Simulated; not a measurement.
# C₂H₅B₂F: one molecule under many settings, part 2 of 2

Gaussian basis; the settings change from run to run. Earlier steps stand in the parts before.

### 8 SVWN5/def2-SVP

Input file in.yaml:

```yaml
crystal:
  periodic: [false, false, false]
  atoms:
    - {symbol: C, position_ang: [-0.808709, -1.045793, 0.457594]}
    - {symbol: C, position_ang: [-0.023776, 0.138211, -0.044607]}
    - {symbol: B, position_ang: [1.444784, 0.273842, -0.192379]}
    - {symbol: B, position_ang: [0.752392, 1.537789, -0.657837]}
    - {symbol: F, position_ang: [0.215288, 2.653598, -1.070283]}
    - {symbol: H, position_ang: [-1.391864, -0.781145, 1.344601]}
    - {symbol: H, position_ang: [-0.135615, -1.862401, 0.714021]}
    - {symbol: H, position_ang: [-1.514924, -1.398068, -0.299998]}
    - {symbol: H, position_ang: [-0.764678, 0.928284, -0.289678]}
    - {symbol: H, position_ang: [2.310202, -0.495420, 0.041565]}
basis:
  gaussian: {orbitals: def2-SVP}
hamiltonian: {xc: {name: SVWN5}}
output: {forces: true}
```

Started as:

```sh
$ dft run in.yaml --threads 2 --pin off --events-out ev --progress --plain --max-ram 4352MiB
```

Standard output, cut to the lines that bear on the results:

```text
Functional definition: SVWN5
  name "SVWN5"
  cite "Dirac, Proc. Camb. Phil. Soc. 26, 376 (1930) doi:10.1017/S0305004100016108"
  cite "Slater, Phys. Rev. 81, 385 (1951) doi:10.1103/PhysRev.81.385"
  cite "Vosko, Wilk & Nusair, Can. J. Phys. 58, 1200 (1980) doi:10.1139/p80-159"
[...]
1062 factors; their error is unknown
[...]
mean field -6166.98790454 eV, -226.6326253574 hartree, gradient 6.6e-5 eV, S^2 0.000000; 0 other end points of the search recorded, 0 dependent functions left out
[...]
reference -6166.98793708 eV, -226.6326265531 hartree; 18, 18 occupied and 77, 77 virtual orbitals, 1062 factors
Total energy: -6166.98793708 eV, -226.6326265531 hartree
Atom 0 at    -0.808709    -1.045793     0.457594 Å, force     0.493127     0.729493    -0.310287 eV/Å
Atom 1 at    -0.023776     0.138211    -0.044607 Å, force     0.137896    -0.297752     0.098114 eV/Å
Atom 2 at     1.444784     0.273842    -0.192379 Å, force     0.101140     0.023125    -0.009961 eV/Å
Atom 3 at     0.752392     1.537789    -0.657837 Å, force    -0.312435     0.194656    -0.055187 eV/Å
Atom 4 at     0.215288     2.653598    -1.070283 Å, force    -0.028344    -0.062922     0.028631 eV/Å
Atom 5 at    -1.391864    -0.781145     1.344601 Å, force    -0.345198     0.125584     0.488428 eV/Å
Atom 6 at    -0.135615    -1.862401     0.714021 Å, force     0.382248    -0.483299     0.154277 eV/Å
Atom 7 at    -1.514924    -1.398068    -0.299998 Å, force    -0.412136    -0.207329    -0.400713 eV/Å
Atom 8 at    -0.764678     0.928284    -0.289678 Å, force    -0.424332     0.398462    -0.126050 eV/Å
Atom 9 at     2.310202    -0.495420     0.041565 Å, force     0.408033    -0.420017     0.132748 eV/Å
Dipole moment:    -0.474291    -0.144818     0.087529 e Å
```

Run time: 1 s. Hardware: 2 threads of Arm Neoverse V1, shared host.

Largest force 0.934 eV/Å, dipole 2.42 D.

### 9 wB97/cc-pVDZ

Options: atoms shaken by 0.03 Å, high accuracy.

Input file in.yaml:

```yaml
crystal:
  periodic: [false, false, false]
  atoms:
    - {symbol: C, position_ang: [-0.812758, -1.022712, 0.476437]}
    - {symbol: C, position_ang: [-0.023170, 0.190650, -0.059886]}
    - {symbol: B, position_ang: [1.484058, 0.288224, -0.287436]}
    - {symbol: B, position_ang: [0.764754, 1.542602, -0.647321]}
    - {symbol: F, position_ang: [0.194242, 2.660832, -1.042360]}
    - {symbol: H, position_ang: [-1.373383, -0.754446, 1.358954]}
    - {symbol: H, position_ang: [-0.169400, -1.898113, 0.702483]}
    - {symbol: H, position_ang: [-1.527858, -1.405406, -0.290585]}
    - {symbol: H, position_ang: [-0.743885, 0.924693, -0.246125]}
    - {symbol: H, position_ang: [2.316265, -0.539737, 0.082580]}
basis:
  gaussian: {orbitals: cc-pVDZ}
hamiltonian: {xc: {name: wB97}}
accuracy: high
output: {forces: true}
```

Same command.

Standard output, cut to the lines that bear on the results:

```text
Functional definition: wB97
  name "wB97"
  cite "Chai & Head-Gordon, J. Chem. Phys. 128, 084106 (2008) doi:10.1063/1.2834918"
  cite "Becke, J. Chem. Phys. 107, 8554 (1997) doi:10.1063/1.475007"
[...]
  # The coefficients of nought are those of the uniform gas.
[...]
      + integral(e_c_pw_opposite_spin*poly(b97_u_opposite, 1, cos1, cos2, cos3, cos4))
2232 factors; integrals over basis functions are off by at most 3.4e-9 eV
563 factors; integrals over basis functions are off by at most 2.5e-9 eV
[...]
mean field -6223.08822892 eV, -228.6942742520 hartree, gradient 6.7e-8 eV, S^2 0.000000; 0 other end points of the search recorded, 0 dependent functions left out
[...]
reference -6223.08822798 eV, -228.6942742175 hartree; 18, 18 occupied and 77, 77 virtual orbitals, 2232 factors
Total energy: -6223.08822798 eV, -228.6942742175 hartree
Atom 0 at    -0.812758    -1.022712     0.476437 Å, force     0.721006    -0.408128    -1.142143 eV/Å
Atom 1 at    -0.023170     0.190650    -0.059886 Å, force     2.009919    -2.453893     0.561748 eV/Å
Atom 2 at     1.484058     0.288224    -0.287436 Å, force     0.329711    -1.639854     1.136600 eV/Å
Atom 3 at     0.764754     1.542602    -0.647321 Å, force    -0.234468     0.342554    -0.257246 eV/Å
Atom 4 at     0.194242     2.660832    -1.042360 Å, force    -0.265734     0.601541    -0.112386 eV/Å
Atom 5 at    -1.373383    -0.754446     1.358954 Å, force    -0.431159     0.181349     0.649602 eV/Å
Atom 6 at    -0.169400    -1.898113     0.702483 Å, force     0.074501     0.496378     0.068415 eV/Å
Atom 7 at    -1.527858    -1.405406    -0.290585 Å, force     0.158051     0.418071     0.248259 eV/Å
Atom 8 at    -0.743885     0.924693    -0.246125 Å, force    -1.807164     1.896088    -0.636069 eV/Å
Atom 9 at     2.316265    -0.539737     0.082580 Å, force    -0.554663     0.565893    -0.516779 eV/Å
Dipole moment:    -0.404219    -0.167030     0.107369 e Å
```

Wall time 20 s (2 threads of Arm Neoverse V1, shared host).

Largest force 3.221 eV/Å, dipole 2.16 D.

### 10 LC-wPBE/def2-SVPD

Options: coordinates scaled by 1.12.

Input file in.yaml:

```yaml
crystal:
  periodic: [false, false, false]
  atoms:
    - {symbol: C, position_ang: [-0.905754, -1.171288, 0.512505]}
    - {symbol: C, position_ang: [-0.026629, 0.154797, -0.049960]}
    - {symbol: B, position_ang: [1.618158, 0.306703, -0.215464]}
    - {symbol: B, position_ang: [0.842679, 1.722324, -0.736777]}
    - {symbol: F, position_ang: [0.241122, 2.972030, -1.198716]}
    - {symbol: H, position_ang: [-1.558887, -0.874882, 1.505953]}
    - {symbol: H, position_ang: [-0.151889, -2.085889, 0.799704]}
    - {symbol: H, position_ang: [-1.696715, -1.565836, -0.335997]}
    - {symbol: H, position_ang: [-0.856439, 1.039678, -0.324439]}
    - {symbol: H, position_ang: [2.587426, -0.554870, 0.046553]}
basis:
  gaussian: {orbitals: def2-SVPD}
hamiltonian: {xc: {name: LC-wPBE}}
output: {forces: true}
```

Same command.

Standard output, cut to the lines that bear on the results:

```text
Functional definition: LC-wPBE
  name "LC-wPBE"
  cite "Vydrov & Scuseria, J. Chem. Phys. 125, 234109 (2006) doi:10.1063/1.2409292"
  cite "Heyd & Scuseria, J. Chem. Phys. 120, 7274 (2004) doi:10.1063/1.1668634"
  cite "Ernzerhof & Perdew, J. Chem. Phys. 109, 3313 (1998) doi:10.1063/1.476928"
  cite "Perdew, Burke & Ernzerhof, Phys. Rev. Lett. 77, 3865 (1996) doi:10.1103/PhysRevLett.77.3865"
  parent pbe
[...]
1161 factors; their error is unknown
599 factors; integrals over basis functions are off by at most 3.1e-5 eV
[...]
mean field -6212.99104876 eV, -228.3232097253 hartree, gradient 6.8e-5 eV, S^2 0.000000; 0 other end points of the search recorded, 0 dependent functions left out
[...]
reference -6212.99104877 eV, -228.3232097256 hartree; 18, 18 occupied and 125, 125 virtual orbitals, 1161 factors
Total energy: -6212.99104877 eV, -228.3232097256 hartree
Atom 0 at    -0.905754    -1.171288     0.512505 Å, force    -0.067129     0.092319    -0.032730 eV/Å
Atom 1 at    -0.026629     0.154797    -0.049960 Å, force     0.799103     0.402679    -0.210944 eV/Å
Atom 2 at     1.618158     0.306703    -0.215464 Å, force    -3.957759     0.816858    -0.110413 eV/Å
Atom 3 at     0.842679     1.722324    -0.736777 Å, force    -0.874370    -0.104751     0.093120 eV/Å
Atom 4 at     0.241122     2.972030    -1.198716 Å, force     1.755082    -4.109848     1.538111 eV/Å
Atom 5 at    -1.558887    -0.874882     1.505953 Å, force     1.754867    -0.653077    -2.560924 eV/Å
Atom 6 at    -0.151889    -2.085889     0.799704 Å, force    -1.860420     2.469010    -0.789179 eV/Å
Atom 7 at    -1.696715    -1.565836    -0.335997 Å, force     2.103902     1.095029     2.106106 eV/Å
Atom 8 at    -0.856439     1.039678    -0.324439 Å, force     2.141760    -1.759747     0.514058 eV/Å
Atom 9 at     2.587426    -0.554870     0.046553 Å, force    -1.795036     1.751526    -0.547205 eV/Å
Dipole moment:    -0.265262    -0.254060     0.117028 e Å
```

Wall time 3.3 s (2 threads of Arm Neoverse V1, shared host).

Largest force 4.726 eV/Å, dipole 1.85 D.

### 11 All runs side by side

| level | charge | multiplicity | geometry | functions | energy (eV) | time |
| --- | --- | --- | --- | --- | --- | --- |
| PBE-QIDH/STO-3G | 0 | 1 | relaxed | 30 | -6132.022 | 0.85 s |
| wB97/aug-pcseg-2 | 0 | 1 | scaled | 345 | -6224.976 | 23 s |
| revPBE0/cc-pVTZ-DK | 0 | 1 | relaxed | 220 | -6227.755 | 3.5 s |
| wB97M-V/6-31G | 0 | 1 | relaxed | 55 | -6219.824 | 3.8 s |
| PBE-QIDH/def2-TZVP | 0 | 1 | relaxed | 185 | -6218.459 | 20 s |
| B97/aug-cc-pVDZ | 0 | 1 | shaken | 160 | -6207.250 | 18 s |
| SVWN5/def2-SVP | 0 | 1 | relaxed | 95 | -6166.988 | 1 s |
| wB97/cc-pVDZ | 0 | 1 | shaken | 95 | -6223.088 | 20 s |
| LC-wPBE/def2-SVPD | 0 | 1 | scaled | 143 | -6212.991 | 3.3 s |

### 12 Summary of results

This closing draws on all 2 parts.

| quantity | value |
| --- | --- |
| runs | 9 |
| quickest | PBE-QIDH/STO-3G, 0.85 s |
| slowest | wB97/aug-pcseg-2, 23 s |
| spread of total energies, same state and geometry | 95.7 eV |

Run time spans a factor of 26, from PBE-QIDH/STO-3G to wB97/aug-pcseg-2. The jobs differ in tasks and options as well as level. The totals spread over 96 eV; they can't be compared across methods or bases. At the PBE0-D4/def2-TZVP geometry and in the same state, runs without warnings or point charges leave forces up to 0.93 eV/Å (SVWN5/def2-SVP), against 72.8 eV/Å where the atoms were moved.
